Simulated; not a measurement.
# GaH₃+ (doublet): inputs that go wrong at scale of all distances = 2.015

3 inputs are run for GaH₃+ (doublet) as typed; the log has to tell whether the result can be used and what must change.

Program: an electronic-structure code, Gaussian basis. Level of theory: the settings change from run to run. These are calculated values, not measurements.

14 further runs of the same task are left out: 1 for a known fault of the program, 12 that didn't finish, 1 set aside as unsound or not needed.

## 1. What is computed

The geometry derives from a PBE0/def2-TZVP stationary point (not a proven minimum). All distances are scaled together. No spin-orbit coupling is included. 

4 atoms, charge 1, spin multiplicity 2.

Atoms are counted from 1 here; the program's logs count them from 0.

No contacts short enough for the rule that draws bonds.

Geometry (Å):

```xyz
4
charge 1, multiplicity 2
Ga    0.0000    0.0510    0.0000
H     0.0000   -4.1252    0.0000
H     0.0000    0.2971   -3.0772
H     0.0000    0.2971    3.0772
```

## 2. Try 1

Contents of in.yaml:

```yaml
crystal:
  periodic: [false, false, false]
  atoms:
    - {symbol: Ga, position_ang: [0.000000, 0.051046, 0.000000]}
    - {symbol: H, position_ang: [0.000000, -4.125225, 0.000000]}
    - {symbol: H, position_ang: [0.000000, 0.297088, -3.077248]}
    - {symbol: H, position_ang: [0.000000, 0.297088, 3.077248]}
basis:
  gaussian: {orbitals: def2-mTZVP}
total_charge: 1
magnetization: {spin_polarized: false, initial_magnetization: 1}
correlation: {active_space: {window: {electrons: 1, orbitals: 2}, states: [{multiplicity: 2, weights: [0.5, 1, 1, 1]}]}}
```

Started as:

```bash
> dft run in.yaml --threads 1 --pin off --events-out ev --progress --plain --max-ram 2393MiB
```

Log:

```text
Functional definition: HF
  name "HF"
  cite "Fock, Z. Phys. 61, 126 (1930) doi:10.1007/BF01340294"
  parent pbe
  exchange = exact_x
  correlation = 0
692 factors; integrals over basis functions are off by at most 2.4e-7 eV
mean field evaluation 1: about -52358.5205 eV, gradient 7.6e0 eV
mean field evaluation 2: about -52358.5206 eV, gradient 7.6e0 eV
mean field evaluation 4: about -52353.8769 eV, gradient 1.8e1 eV
mean field evaluation 8: about -52363.0125 eV, gradient 5.1e0 eV
mean field evaluation 16: about -52361.8342 eV, gradient 8.4e-1 eV
mean field evaluation 32: about -52361.6237 eV, gradient 5.3e0 eV
mean field -52363.61761892 eV, -1924.3274541603 hartree, gradient 3.4e-6 eV, S^2 0.750000; 2 other end points of the search recorded, 0 dependent functions left out
reference -52363.61761892 eV, -1924.3274541603 hartree; 17, 16 occupied and 28, 29 virtual orbitals, 692 factors
Error: 4 states are sought, and the space of determinants holds 2 states of this symmetry and spin
```

Run time: 0.57 s. Hardware: 1 thread of Arm Neoverse V2, shared host.

What is wrong: The run stopped with an error. It says: «4 states are sought, and the space of determinants holds 2 states of this symmetry and spin». Cure: ask for fewer states or enlarge the space.

## 3. Try 2

Contents of in.yaml:

```yaml
crystal:
  periodic: [false, false, false]
  atoms:
    - {symbol: Ga, position_ang: [0.000000, 0.051046, 0.000000]}
    - {symbol: H, position_ang: [0.000000, -4.125225, 0.000000]}
    - {symbol: H, position_ang: [0.000000, 0.297088, -3.077248]}
    - {symbol: H, position_ang: [0.000000, 0.297088, 3.077248]}
basis:
  gaussian: {orbitals: STO-3G}
total_charge: 1
magnetization: {spin_polarized: false, initial_magnetization: 1}
hamiltonian: {xc: {name: PBE0}}
correlation: {method: fic_mrcisd_q, electrons: outside_noble_gas, diis_vectors: 12}
scf: {lower_state_search: off}
output: {forces: true}
```

Same command.

Log:

```text
Error: "diis_vectors" apply only to coupled cluster; leave them out
```

Wall time 0.03 s (1 thread of Arm Neoverse V2, shared host).

Diagnosis: The run was refused. It says: «"diis_vectors" apply only to coupled cluster».

## 4. Try 3

Contents of in.yaml:

```yaml
crystal:
  periodic: [false, false, false]
  atoms:
    - {symbol: Ga, position_ang: [0.000000, 0.051046, 0.000000]}
    - {symbol: H, position_ang: [0.000000, -4.125225, 0.000000]}
    - {symbol: H, position_ang: [0.000000, 0.297088, -3.077248]}
    - {symbol: H, position_ang: [0.000000, 0.297088, 3.077248]}
basis:
  gaussian: {orbitals: def2-SVP}
total_charge: 1
magnetization: {spin_polarized: false, initial_magnetization: 1}
hamiltonian: {pseudopotentials: {relativity: scalar}}
correlation: {method: fic_nevpt4_sd, electrons: outside_noble_gas, active_space: {window: {electrons: 5, orbitals: 4}}}
symmetry: c1
```

The command is unchanged.

Log:

```text
Error: YAML parse error: error: line 14 column 1: unknown field `symmetry`, expected one of crystal, accuracy, basis, kpoints, hamiltonian, magnetization, projection, total_charge, correlation, batch, efield, external_charges, scf, relax, neb, saddle, md, ramp, phonons, dielectric, real_time, elastic, magnetic_configurations, gw, evaluate, workflow, output, checkpoint, execution
  --> <input>:14:1
   |
12 | hamiltonian: {pseudopotentials: {relativity: scalar}}
13 | correlation: {method: fic_nevpt4_sd, electrons: outside_noble_gas…
14 | symmetry: c1
   | ^ unknown field `symmetry`, expected one of crystal, accuracy, basis, kpoints, hamiltonian, magnetization, projection, total_charge, correlation, batch, efield, external_charges, scf, relax, neb, saddle, md, ramp, phonons, dielectric, real_time, elastic, magnetic_configurations, gw, evaluate, workflow, output, checkpoint, execution
```

Run time: 0.03 s. Hardware: 1 thread of Arm Neoverse V2, shared host.

What is wrong: The run was refused. The input holds a key that the program doesn't read here. Cure: remove it or spell it as the reference does.

## 5. Summary

```csv
try,level,ended,cause,time
1,"CASSCF(1,2)/def2-mTZVP",stopped by an error,"4 states are sought, and the space of determinants holds 2 states of this symmetry and spin",0.57 s
2,'fic_mrcisd_q'/STO-3G,refused,"diis_vectors" apply only to coupled cluster,0.03 s
3,"NEVPT4(SD)(5,4)/def2-SVP",refused,the input holds a key that the program doesn't read here,0.03 s
```

1 stopped by an error, 2 refused.
